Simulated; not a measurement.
**WSiH3+ (singlet): trial inputs and their diagnosis at distance W1–Si2 = 3.727 Å**

2 inputs are run for WSiH3+ (singlet) as typed; the log has to tell whether the result can be used and what must change.

The runs use an electronic-structure code, Gaussian basis; the settings change from run to run.

### 1 What is computed

The geometry derives from a PBE0/def2-TZVP stationary point (not a proven minimum). One bond is set to the value named and the two fragments are kept rigid. No spin-orbit coupling is included. Elements past krypton take def2 core potentials. Outer-core shells of the metal stay frozen.

5 atoms, charge 1, spin multiplicity 1.

Atoms are counted from 1 here; the program's logs count them from 0.

Bond lengths: W1–H3 1.670 Å, Si2–H4 1.481 Å, Si2–H5 1.489 Å. Angles: H4–Si2–H5 115.1°.

### 2 Attempt 1

The input, in.yaml:

```yaml
crystal:
  periodic: [false, false, false]
  atoms:
    - {symbol: W, position_ang: [0.009759, 0.005030, -2.897076]}
    - {symbol: Si, position_ang: [0.009759, 0.005030, -3.197076]}
    - {symbol: H, position_ang: [-1.237939, 1.100713, 0.404818]}
    - {symbol: H, position_ang: [0.528380, 1.053359, -4.104858]}
    - {symbol: H, position_ang: [-0.729611, -1.100306, -3.866114]}
basis:
  gaussian: {orbitals: def2-SVP}
total_charge: 1
correlation: {active_space: {ras: {orbitals: [6, 0, 50], electrons: 12, max_holes: 2, max_particles: 2}, fixed_orbitals: true}}
scf: {lower_state_search: off}
```

Run with:

```bash
$ dft run in.yaml --threads 1 --pin off --events-out ev --progress --plain --max-ram 2393MiB
```

The log of the run:

```text
Functional definition: HF
  name "HF"
  cite "Fock, Z. Phys. 61, 126 (1930) doi:10.1007/BF01340294"
  parent pbe
  exchange = exact_x
  correlation = 0
these checks for a lower state are left out or cut short: stability, starts, cluster_reference, orbital_swaps, neighbouring_geometries, increment
647 factors; integrals over basis functions are off by at most 1.0e-3 eV
mean field evaluation 1: about -4150.0845 eV, gradient 1.9e2 eV
mean field evaluation 2: about -4150.2155 eV, gradient 1.9e2 eV
mean field evaluation 4: about -4169.9233 eV, gradient 2.5e1 eV
mean field evaluation 8: about -4176.0340 eV, gradient 6.9e-1 eV
a density is far from that of the atoms, so the factors are made again for it
733 factors; integrals over basis functions are off by at most 2.0e-4 eV
mean field evaluation 16: about -4175.8906 eV, gradient 3.3e-1 eV
mean field evaluation 32: about -4176.0471 eV, gradient 1.2e-1 eV
mean field -4176.04796943 eV, -153.4669322495 hartree, gradient 2.1e-6 eV, S^2 0.000000; 1 other end points of the search recorded, 0 dependent functions left out
reference -4176.04796943 eV, -153.4669322495 hartree; 15, 15 occupied and 50, 50 virtual orbitals, 733 factors
state -4182.02125689 eV, -153.6864465148 hartree
Total energy: -4182.02125689 eV, -153.6864465148 hartree
Checks for a lower state left out: stability, starts, cluster_reference, orbital_swaps, neighbouring_geometries, increment
```

Run time: 1.9 s. Hardware: 1 thread of AMD EPYC 9R45, shared host.

Diagnosis: The run converged, which proves nothing about the input. One atom lies on top of another. The shortest distance is 0.30 Å, against 1.48 Å in the geometry of step 1. Its energy belongs to another geometry. Fix: restore its position.

### 3 Attempt 2

The input, in.yaml:

```yaml
crystal:
  periodic: [false, false, false]
  atoms:
    - {symbol: W, position_ang: [0.006400, -0.006546, 0.529905]}
    - {symbol: Si, position_ang: [0.009759, 0.005030, -3.197076]}
    - {symbol: H, position_ang: [-1.237939, 1.100713, 0.404818]}
    - {symbol: H, position_ang: [0.528380, 1.053359, -4.104858]}
    - {symbol: H, position_ang: [-0.729611, -1.100306, -3.866114]}
basis:
  gaussian: {orbitals: def2-mTZVP}
total_charge: 1
hamiltonian: {xc: pbe}
correlation: {method: fic_mrcisd_q, electrons: valence, active_space: {window: {electrons: 2, orbitals: 2}}}
scf: {lower_state_search: off}
```

Launched as before.

The log of the run:

```text
Error: invalid value for `correlation.active_space`: it starts from restricted Hartree–Fock orbitals; set hamiltonian.xc: hf without magnetization.spin_polarized
```

Wall time 0.03 s (1 thread of AMD EPYC 9R45, shared host).

**Diagnosis.** The run was refused. An active space is asked on a functional's orbitals. Fix: start from Hartree-Fock.

### 4 How the runs ended

```
attempt                     level      ended                                                cause    time
      1             CISD/def2-SVP  converged                      one atom lies on top of another   1.9 s
      2  MRCISD+Q(2,2)/def2-mTZVP    refused  an active space is asked on a functional's orbitals  0.03 s
```

1 converged, 1 refused. The input that converges on a wrong geometry or spin is the dangerous one: no error points at it, so geometry and ⟨S²⟩ have to be checked.
